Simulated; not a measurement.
# GaAs: levels of theory

Aim: for GaAs, compare levels of theory.

Computed with an electronic-structure code (DFT PBE, scalar-relativistic, plane waves, PAW, and further levels as typed in the inputs, unless a step's input says otherwise).

**What was measured.**

From “Evidence of valence band perturbations in GaAsN/GaAs(001): A combined variable-angle spectroscopic ellipsometry and modulated photoreflectance investigation”, 2008, arxiv:0805.2212, for a bulk crystal of GaAs at 300 K: band gap 1.418 ± 0.005 eV (direct).

How close the calculation comes is told below.

### Step 1. The structure to begin with

It takes space group F-43m (No. 216, cubic). Conventional cell: a = 5.653 Å, b = 5.653 Å, c = 5.653 Å, α = 90.00°, β = 90.00°, γ = 90.00°. Ga (site symmetry -43m) is surrounded by 4 As at 2.45 Å. As (site symmetry -43m) has 4 Ga at 2.45 Å in its first shell of neighbours.

Coordinates:

```
CELL_PARAMETERS angstrom
0.00000 2.82650 2.82650
2.82650 0.00000 2.82650
2.82650 2.82650 0.00000
ATOMIC_POSITIONS crystal
Ga 0.00000 0.00000 0.00000
As 0.25000 0.25000 0.25000
```

### Step 2. Single point: GaAs, no spin

input.yaml reads:

```yaml
crystal:
  lattice:
    - [0.0, 2.8265, 2.8265]
    - [2.8265, 0.0, 2.8265]
    - [2.8265, 2.8265, 0.0]
  atoms:
    - { symbol: Ga, position: [0.0, 0.0, 0.0] }
    - { symbol: As, position: [0.25, 0.25, 0.25] }
scf:
  occupations: { method: gaussian, width: 0.03 }
output:
  eigenstates: { kpoints: [[0, 0, 0], [0.01, 0, 0], [0.5, 0, 0], [0.5, 0.5, 0]] }
hamiltonian:
  xc: pbe
kpoints:
  mp_grid: { grid: [10, 10, 10] }
```

Launch:

```bash
$ dft run input.yaml --threads 4 --pin off --max-ram 10240MiB --backend cpu --events-out ev --progress --plain --runs-dir out
```

What it wrote:

```text
Warning: RAYON_NUM_THREADS=4 ignored (pool sized by the plan → 4); use --threads N
Engine: dft, x86_64-unknown-linux-gnu
Pseudopotentials: kind: paw
Pseudopotential: Ga, paw, valence charge 13, recommended cutoff 420 eV (normal), Ga.paw
Pseudopotential: As, paw, valence charge 15, recommended cutoff 420 eV (normal), As.paw
Functional definition: PBE
  parameter kappa = 0.804
  parameter beta = 0.06672455060314922
  exchange = pbe_x(kappa = kappa, mu = beta*pi^2/3)
  correlation = pbe_c(beta = beta)
Crystal: 2 atoms, lattice volume = 45.162 Å³
Basis set: ecut = 420 eV, 893 PW (Γ)
Bands: 18, of which v1, the nominal top of the filled ones, is band 14 counted from 1 (13 counted from 0)
Symmetry: 24 space group operations
Space group: F-43m (ITA 216), of the structure as read, at distance tolerance 3.6e-5 Å
k-points: 47 of 1000 (time reversal used)
Non-local potential: Ga, projectors of the file, l = 0: 2, l = 1: 2, l = 2: 3, l = 3: 1
Non-local potential: As, projectors of the file, l = 0: 2, l = 1: 2, l = 2: 3, l = 3: 1
PAW form: soft (Blöchl's): semilocal exchange-correlation on the pseudo side does not see the compensation charge
PAW one-centre angular grid: Ga, 590 points (default); XC on 64 Gauss nodes
PAW one-centre angular grid: As, 590 points (default); XC on 64 Gauss nodes
Initial density: superposition of atomic densities (neutral atoms: chi_scale 0, normalization atom), corrected by the library's trained network
Initial wavefunctions: pseudopotential atomic-orbital guess
Functional: x = pbe(κ = 0.804, μ = 0.2195149727645171), c = pbe(β = 0.06672455060314922)
SCF iter   1: F=—  HF=-8639.838514 eV  |F-HF|=—  |Δ(HF+E_count)|=         —  Δρ=1.85e-3  dr2=2.62e-3  ethr=1.77e-3  ⟨swp⟩=6.0  Hψ=4007  notcnv=0
preconditioner: auto → none  [insulator: Δε(μ)=0.510 eV  Ē_g=15.490 eV  σ=0.030 eV  W_gap=1.00  n_scr=14 (ndim 8)  ℏωp=23.4 eV  f_vac=0.086  D(μ)=0.00/eV (n_scr^D=0)  ε∞_Penn≈3.3]
SCF iter   2: F=—  HF=-8639.837504 eV  |F-HF|=—  |Δ(HF+E_count)|=   1.01e-3  Δρ=9.05e-4  dr2=3.25e-4  ethr=9.34e-6  ⟨swp⟩=2.0  Hψ=1833  notcnv=0
SCF iter   3: F=—  HF=-8639.837419 eV  |F-HF|=—  |Δ(HF+E_count)|=   8.43e-5  Δρ=2.75e-4  dr2=4.06e-5  ethr=1.16e-6  ⟨swp⟩=2.0  Hψ=1269  notcnv=0
SCF iter   4: F=—  HF=-8639.837441 eV  |F-HF|=—  |Δ(HF+E_count)|=   2.15e-5  Δρ=1.42e-4  dr2=1.24e-5  ethr=1.45e-7  ⟨swp⟩=2.0  Hψ=1210  notcnv=0
SCF iter   5: F=—  HF=-8639.837448 eV  |F-HF|=—  |Δ(HF+E_count)|=   7.31e-6  Δρ=4.01e-5  dr2=7.88e-7  ethr=4.42e-8  ⟨swp⟩=2.0  Hψ=1034  notcnv=0
SCF iter   6: F=-8639.837449 eV  HF=-8639.837449 eV  |F-HF|=2.51e-9  |Δ(HF+E_count)|=   5.35e-7  Δρ=5.88e-6  dr2=2.35e-8  ethr=3.57e-10  ⟨swp⟩=2.0  Hψ=2548  notcnv=0
SCF 1 converged in 6 iterations: F = -8639.837449 eV  dr2 = 2.35e-8
NSCF: frozen V_eff on 4 k-points
SCF converged after 6 iterations
Free energy (F): -8639.837449 eV
Harris-Foulkes:  -8639.837449 eV  (|F-HF|=2.51e-9)
Internal energy: -8639.837449 eV  (E = F + TS)
E sigma→0 (E₀):  -8639.837449 eV
Fermi energy:    8.447845 eV
--- Per-component energies (eV) ---
  E_band       = -311.865187
  E_kinetic    = 219.488038
  E_local      = -3914.895414  (includes V_loc(G=0)·N_el)
  E_nonlocal   = -245.805963
  E_hartree    = 1973.180908
  E_xc         = -148.515751
  E_vxc        = -137.553514  (∫ρ·V_xc dr)
  E_paw        = -3824.227162  (= ΣΔE_a)
  E_vpaw       = -179.462387  (= ΣTr[D̂ρ^β])
  E_aug_tail   = -0.000138  (compensation charges beyond the density's cutoff)
  E_ewald      = -2699.061965
  E_smearing   = -0.000000  (= −TS)
  E_closure    = 0.000000  (closes the sum)
  Σ components = -8639.837449   (vs F -8639.837449, Δ=0.00e0)
--- Band table (eV; the first three rows and the last of 47) ---
  k-point 0: bands = ["-26.9495", "-26.9495", "-26.9495", "-26.9397", "-26.9397", "-6.5935", "-6.5935", "-6.5935", "-6.5144", "-6.5144", "-4.5427", "8.1875", "8.1875", "8.1875", "8.7063", "11.9281", "11.9281", "11.9281"]
  k-point 1: bands = ["-26.9494", "-26.9494", "-26.9494", "-26.9397", "-26.9397", "-6.6027", "-6.5912", "-6.5912", "-6.5146", "-6.5146", "-4.4249", "6.6773", "8.0289", "8.0289", "9.6673", "12.1635", "12.1635", "12.1810"]
  k-point 2: bands = ["-26.9494", "-26.9491", "-26.9491", "-26.9396", "-26.9396", "-6.6249", "-6.5854", "-6.5854", "-6.5146", "-6.5146", "-4.0870", "4.8927", "7.6867", "7.6867", "9.7751", "12.6238", "12.6238", "13.3530"]
  k-point 46: bands = ["-26.9494", "-26.9485", "-26.9476", "-26.9399", "-26.9390", "-6.6955", "-6.5599", "-6.5488", "-6.5268", "-6.5095", "-1.9889", "1.5432", "4.7270", "4.9013", "12.1105", "12.2334", "14.5013", "14.8911"]
```

Run time: 1.9 s. Hardware: 4 threads of Intel Xeon Platinum 8375C at 2.90GHz (Ice Lake), shared host; peak memory 0.41 GiB.

### Step 3. Single point: LDA

input.yaml, as its differences from that of step 2:

```diff
@@ -13,3 +13,3 @@
 hamiltonian:
-  xc: pbe
+  xc: lda
 kpoints:
```

Launch:

```bash
$ dft run input.yaml --threads 4 --pin off --max-ram 10240MiB --backend cpu --events-out ev --progress --plain --runs-dir out
```

What it wrote:

```text
Warning: RAYON_NUM_THREADS=4 ignored (pool sized by the plan → 4); use --threads N
Engine: dft, x86_64-unknown-linux-gnu
Pseudopotentials: kind: paw
Pseudopotential: Ga, paw, valence charge 13, recommended cutoff 420 eV (normal), Ga.paw
Pseudopotential: As, paw, valence charge 15, recommended cutoff 420 eV (normal), As.paw
Functional definition: SPW92
  exchange = slater_x
  correlation = pw_c
Crystal: 2 atoms, lattice volume = 45.162 Å³
Basis set: ecut = 420 eV, 893 PW (Γ)
Bands: 18, of which v1, the nominal top of the filled ones, is band 14 counted from 1 (13 counted from 0)
Symmetry: 24 space group operations
Space group: F-43m (ITA 216), of the structure as read, at distance tolerance 3.6e-5 Å
k-points: 47 of 1000 (time reversal used)
Non-local potential: Ga, projectors of the file, l = 0: 2, l = 1: 2, l = 2: 3, l = 3: 1
Non-local potential: As, projectors of the file, l = 0: 2, l = 1: 2, l = 2: 3, l = 3: 1
PAW form: soft (Blöchl's): semilocal exchange-correlation on the pseudo side does not see the compensation charge
PAW frozen core: Ga, regenerated for the run's functional, and the local potential with it (the file was generated under x = pbe(κ = 0.804, μ = 0.2195149727645171), c = pbe(β = 0.06672455060314922))
PAW frozen core: As, regenerated for the run's functional, and the local potential with it (the file was generated under x = pbe(κ = 0.804, μ = 0.2195149727645171), c = pbe(β = 0.06672455060314922))
PAW one-centre angular grid: Ga, 590 points (default); XC on 64 Gauss nodes
PAW one-centre angular grid: As, 590 points (default); XC on 64 Gauss nodes
Initial density: superposition of atomic densities (neutral atoms: chi_scale 0, normalization atom), corrected by the library's trained network
Initial wavefunctions: pseudopotential atomic-orbital guess
Functional: x = slater, c = lda
SCF iter   1: F=—  HF=-8481.292619 eV  |F-HF|=—  |Δ(HF+E_count)|=         —  Δρ=5.19e-3  dr2=8.19e-3  ethr=1.77e-3  ⟨swp⟩=6.0  Hψ=4017  notcnv=0
preconditioner: auto → none  [insulator: Δε(μ)=0.259 eV  Ē_g=15.467 eV  σ=0.030 eV  W_gap=1.00  n_scr=14 (ndim 8)  ℏωp=23.4 eV  f_vac=0.086  D(μ)=0.00/eV (n_scr^D=0)  ε∞_Penn≈3.3]
SCF iter   2: F=—  HF=-8481.289609 eV  |F-HF|=—  |Δ(HF+E_count)|=   3.01e-3  Δρ=2.55e-3  dr2=1.13e-3  ethr=2.93e-5  ⟨swp⟩=2.5  Hψ=1802  notcnv=0
SCF iter   3: F=—  HF=-8481.289538 eV  |F-HF|=—  |Δ(HF+E_count)|=   7.12e-5  Δρ=7.21e-4  dr2=2.01e-4  ethr=4.02e-6  ⟨swp⟩=2.0  Hψ=1258  notcnv=0
SCF iter   4: F=—  HF=-8481.289459 eV  |F-HF|=—  |Δ(HF+E_count)|=   7.87e-5  Δρ=2.65e-4  dr2=1.38e-5  ethr=7.18e-7  ⟨swp⟩=2.0  Hψ=1267  notcnv=0
SCF iter   5: F=—  HF=-8481.289455 eV  |F-HF|=—  |Δ(HF+E_count)|=   4.06e-6  Δρ=1.59e-5  dr2=9.35e-8  ethr=4.94e-8  ⟨swp⟩=2.0  Hψ=1099  notcnv=0
SCF iter   6: F=-8481.289455 eV  HF=-8481.289455 eV  |F-HF|=3.93e-9  |Δ(HF+E_count)|=   5.79e-9  Δρ=4.42e-6  dr2=4.49e-9  ethr=3.34e-10  ⟨swp⟩=1.3  Hψ=2363  notcnv=0
SCF 1 converged in 6 iterations: F = -8481.289455 eV  dr2 = 4.49e-9
NSCF: frozen V_eff on 4 k-points
SCF converged after 6 iterations
Free energy (F): -8481.289455 eV
Harris-Foulkes:  -8481.289455 eV  (|F-HF|=3.93e-9)
Internal energy: -8481.289455 eV  (E = F + TS)
E sigma→0 (E₀):  -8481.289455 eV
Fermi energy:    8.019964 eV
--- Per-component energies (eV) ---
  E_band       = -323.710671
  E_kinetic    = 220.195459
  E_local      = -3926.417474  (includes V_loc(G=0)·N_el)
  E_nonlocal   = -238.592219
  E_hartree    = 1973.428784
  E_xc         = -147.912578
  E_vxc        = -138.378709  (∫ρ·V_xc dr)
  E_paw        = -3666.733027  (= ΣΔE_a)
  E_vpaw       = -187.378193  (= ΣTr[D̂ρ^β])
  E_aug_tail   = -0.000146  (compensation charges beyond the density's cutoff)
  E_ewald      = -2699.061965
  E_core_change = 3.803710  (= ΣΔE_core)
  E_smearing   = -0.000000  (= −TS)
  E_closure    = -0.000000  (closes the sum)
  Σ components = -8481.289455   (vs F -8481.289455, Δ=0.00e0)
--- Band table (eV; the first three rows and the last of 47) ---
  k-point 0: bands = ["-27.4205", "-27.4205", "-27.4205", "-27.4104", "-27.4104", "-7.0241", "-7.0241", "-7.0241", "-6.9460", "-6.9460", "-4.9108", "7.8747", "7.8747", "7.8747", "8.1619", "11.5623", "11.5623", "11.5623"]
  k-point 1: bands = ["-27.4204", "-27.4204", "-27.4204", "-27.4104", "-27.4104", "-7.0329", "-7.0218", "-7.0218", "-6.9461", "-6.9461", "-4.7936", "6.2868", "7.7149", "7.7149", "9.2017", "11.7883", "11.7980", "11.7980"]
  k-point 2: bands = ["-27.4204", "-27.4202", "-27.4202", "-27.4104", "-27.4104", "-7.0545", "-7.0161", "-7.0161", "-6.9461", "-6.9461", "-4.4570", "4.5098", "7.3710", "7.3710", "9.3119", "12.2580", "12.2580", "12.9137"]
  k-point 46: bands = ["-27.4204", "-27.4195", "-27.4187", "-27.4106", "-27.4098", "-7.1238", "-6.9913", "-6.9800", "-6.9583", "-6.9411", "-2.3670", "1.1667", "4.3905", "4.5619", "11.6982", "11.8302", "14.0814", "14.4817"]
```

Wall time 1.7 s (4 threads of Intel Xeon Platinum 8375C at 2.90GHz (Ice Lake), shared host); peak memory 0.42 GiB.

### Step 4. Single point: r2SCAN

input.yaml, as its differences from that of step 3:

```diff
@@ -13,3 +13,3 @@
 hamiltonian:
-  xc: lda
+  xc: r2scan
 kpoints:
```

Launch:

```bash
$ dft run input.yaml --threads 4 --pin off --max-ram 10240MiB --backend cpu --events-out ev --progress --plain --runs-dir out
```

What it wrote:

```text
Warning: RAYON_NUM_THREADS=4 ignored (pool sized by the plan → 4); use --threads N
Engine: dft, x86_64-unknown-linux-gnu
Pseudopotentials: kind: paw
Pseudopotential: Ga, paw, valence charge 13, recommended cutoff 500 eV (meta_gga), Ga.paw
Pseudopotential: As, paw, valence charge 15, recommended cutoff 500 eV (meta_gga), As.paw
Functional definition: r2SCAN
  parameter k0 = 0.174
  parameter k1 = 0.065
  parameter a1 = 4.9479
  exchange = r2scan_x(k0 = k0, k1 = k1, a1 = a1)
  correlation = r2scan_c
Crystal: 2 atoms, lattice volume = 45.162 Å³
Basis set: ecut = 500 eV, 1139 PW (Γ), exchange–correlation on 120×120×120 points (64 copies of the dense FFT grid, shifted against one another)
Bands: 18, of which v1, the nominal top of the filled ones, is band 14 counted from 1 (13 counted from 0)
Symmetry: 24 space group operations
Space group: F-43m (ITA 216), of the structure as read, at distance tolerance 3.6e-5 Å
k-points: 47 of 1000 (time reversal used)
Non-local potential: Ga, projectors of the file, l = 0: 2, l = 1: 2, l = 2: 3, l = 3: 1
Non-local potential: As, projectors of the file, l = 0: 2, l = 1: 2, l = 2: 3, l = 3: 1
PAW form: soft (Blöchl's): semilocal exchange-correlation on the pseudo side does not see the compensation charge
PAW frozen core: Ga, regenerated for the run's functional (the file was generated under x = pbe(κ = 0.804, μ = 0.2195149727645171), c = pbe(β = 0.06672455060314922))
PAW frozen core: As, regenerated for the run's functional (the file was generated under x = pbe(κ = 0.804, μ = 0.2195149727645171), c = pbe(β = 0.06672455060314922))
PAW one-centre angular grid: Ga, 590 points (default); XC on 160 Gauss nodes
PAW one-centre angular grid: As, 590 points (default); XC on 160 Gauss nodes
Initial density: superposition of atomic densities (neutral atoms: chi_scale 0, normalization atom), corrected by the library's trained network
Initial wavefunctions: pseudopotential atomic-orbital guess
Functional: x = r2scan, c = r2scan; τ floored in thin density (d = 2e-4 eV/Å³)
SCF iter   1: F=—  HF=-8655.747342 eV  |F-HF|=—  |Δ(HF+E_count)|=         —  Δρ=7.93e-3  dr2=1.07e-2  dr2_τ=4.42e-3  ethr=1.77e-3  ⟨swp⟩=5.9  Hψ=4105  notcnv=0
preconditioner: auto → none  [insulator: Δε(μ)=0.952 eV  Ē_g=16.341 eV  σ=0.030 eV  W_gap=1.00  n_scr=14 (ndim 8)  ℏωp=23.4 eV  f_vac=0.090  D(μ)=0.00/eV (n_scr^D=0)  ε∞_Penn≈3.1]
SCF iter   2: F=—  HF=-8655.757002 eV  |F-HF|=—  |Δ(HF+E_count)|=   9.66e-3  Δρ=1.64e-3  dr2=1.41e-3  dr2_τ=3.65e-5  ethr=3.83e-5  ⟨swp⟩=2.1  Hψ=2076  notcnv=0
SCF iter   3: F=—  HF=-8655.756578 eV  |F-HF|=—  |Δ(HF+E_count)|=   4.24e-4  Δρ=1.52e-3  dr2=3.84e-4  dr2_τ=3.25e-6  ethr=5.05e-6  ⟨swp⟩=2.0  Hψ=1456  notcnv=0
SCF iter   4: F=—  HF=-8655.756769 eV  |F-HF|=—  |Δ(HF+E_count)|=   1.92e-4  Δρ=2.83e-4  dr2=2.25e-5  dr2_τ=4.73e-7  ethr=1.37e-6  ⟨swp⟩=3.0  Hψ=1555  notcnv=0
SCF iter   5: F=—  HF=-8655.756760 eV  |F-HF|=—  |Δ(HF+E_count)|=   8.97e-6  Δρ=4.80e-5  dr2=1.31e-6  dr2_τ=1.15e-8  ethr=8.03e-8  ⟨swp⟩=2.0  Hψ=1504  notcnv=0
SCF iter   6: F=-8655.756760 eV  HF=-8655.756760 eV  |F-HF|=2.05e-8  |Δ(HF+E_count)|=   4.39e-7  Δρ=1.24e-5  dr2=7.62e-8  dr2_τ=2.08e-9  ethr=3.57e-10  ⟨swp⟩=1.3  Hψ=2712  notcnv=0
SCF 1 converged in 6 iterations: F = -8655.756760 eV  dr2 = 7.62e-8
NSCF: frozen V_eff on 4 k-points
SCF converged after 6 iterations
Free energy (F): -8655.756760 eV
Harris-Foulkes:  -8655.756760 eV  (|F-HF|=2.05e-8)
Internal energy: -8655.756760 eV  (E = F + TS)
E sigma→0 (E₀):  -8655.756760 eV
Fermi energy:    8.451696 eV
--- Per-component energies (eV) ---
  E_band       = -331.004658
  E_kinetic    = 218.623585
  E_local      = -3918.640939  (includes V_loc(G=0)·N_el)
  E_nonlocal   = -242.921835
  E_hartree    = 1976.973775
  E_xc         = -136.660598
  E_vxc        = -143.988208  (∫ρ·V_xc dr)
  E_paw        = -3851.958264  (= ΣΔE_a)
  E_vpaw       = -205.535114  (= ΣTr[D̂ρ^β])
  E_aug_tail   = -0.000041  (compensation charges beyond the density's cutoff)
  E_vtau       = 7.517922  (kinetic-family band-sum trace: ∫τ·v_τ [+ j·A + Jᵃ·Aᵃ] dr)
  E_ewald      = -2699.061965
  E_core_change = -2.110478  (= ΣΔE_core)
  E_smearing   = -0.000000  (= −TS)
  E_closure    = 0.000000  (closes the sum)
  Σ components = -8655.756760   (vs F -8655.756760, Δ=0.00e0)
--- Band table (eV; the first three rows and the last of 47) ---
  k-point 0: bands = ["-27.8487", "-27.8487", "-27.8487", "-27.8361", "-27.8361", "-7.2871", "-7.2871", "-7.2871", "-7.1979", "-7.1979", "-5.2694", "7.9418", "7.9418", "7.9418", "8.9607", "11.9924", "11.9924", "11.9924"]
  k-point 1: bands = ["-27.8487", "-27.8486", "-27.8486", "-27.8361", "-27.8361", "-7.2975", "-7.2846", "-7.2846", "-7.1981", "-7.1981", "-5.1452", "6.5049", "7.7788", "7.7788", "9.8207", "12.2370", "12.2370", "12.2881"]
  k-point 2: bands = ["-27.8486", "-27.8484", "-27.8484", "-27.8361", "-27.8361", "-7.3223", "-7.2784", "-7.2784", "-7.1980", "-7.1980", "-4.7894", "4.6356", "7.4245", "7.4245", "9.9172", "12.7178", "12.7178", "13.5697"]
  k-point 46: bands = ["-27.8487", "-27.8476", "-27.8466", "-27.8364", "-27.8354", "-7.3991", "-7.2501", "-7.2385", "-7.2113", "-7.1925", "-2.5862", "1.1310", "4.3713", "4.5591", "12.2206", "12.3654", "14.7570", "15.1295"]
```

Run time: 3 s. Hardware: 4 threads of Intel Xeon Platinum 8375C at 2.90GHz (Ice Lake), shared host; peak memory 0.53 GiB.

### Step 5. The runs side by side

```
step   level  volume (Å³/atom)  pressure (GPa)  energy (eV)  gap on the mesh (eV)  gap less the measured one (eV)   time
   2     PBE             22.58             n/a    -8639.837                  0.52                           -0.90  1.9 s
   3     LDA             22.58             n/a    -8481.289                  0.29                           -1.13  1.7 s
   4  r2SCAN             22.58             n/a    -8655.757                  1.02                           -0.40    3 s
```

Totals of different systems or levels have different zeros; only balanced differences at one level mean anything.

**Reading.** The gap on the mesh runs from 0.29 eV with LDA to 1.02 eV with r2SCAN. The measured gap used in the table is 1.418 eV (direct; 300 K; “Evidence of valence band perturbations in GaAsN/GaAs(001): A combined variable-angle spectroscopic ellipsometry and modulated photoreflectance investigation”, 2008, arxiv:0805.2212); excitons, temperature and zero-point motion are not in these runs.

These are semilocal Kohn-Sham gaps, which aren't the measured quantity. Such gaps usually fall short of the measured ones.
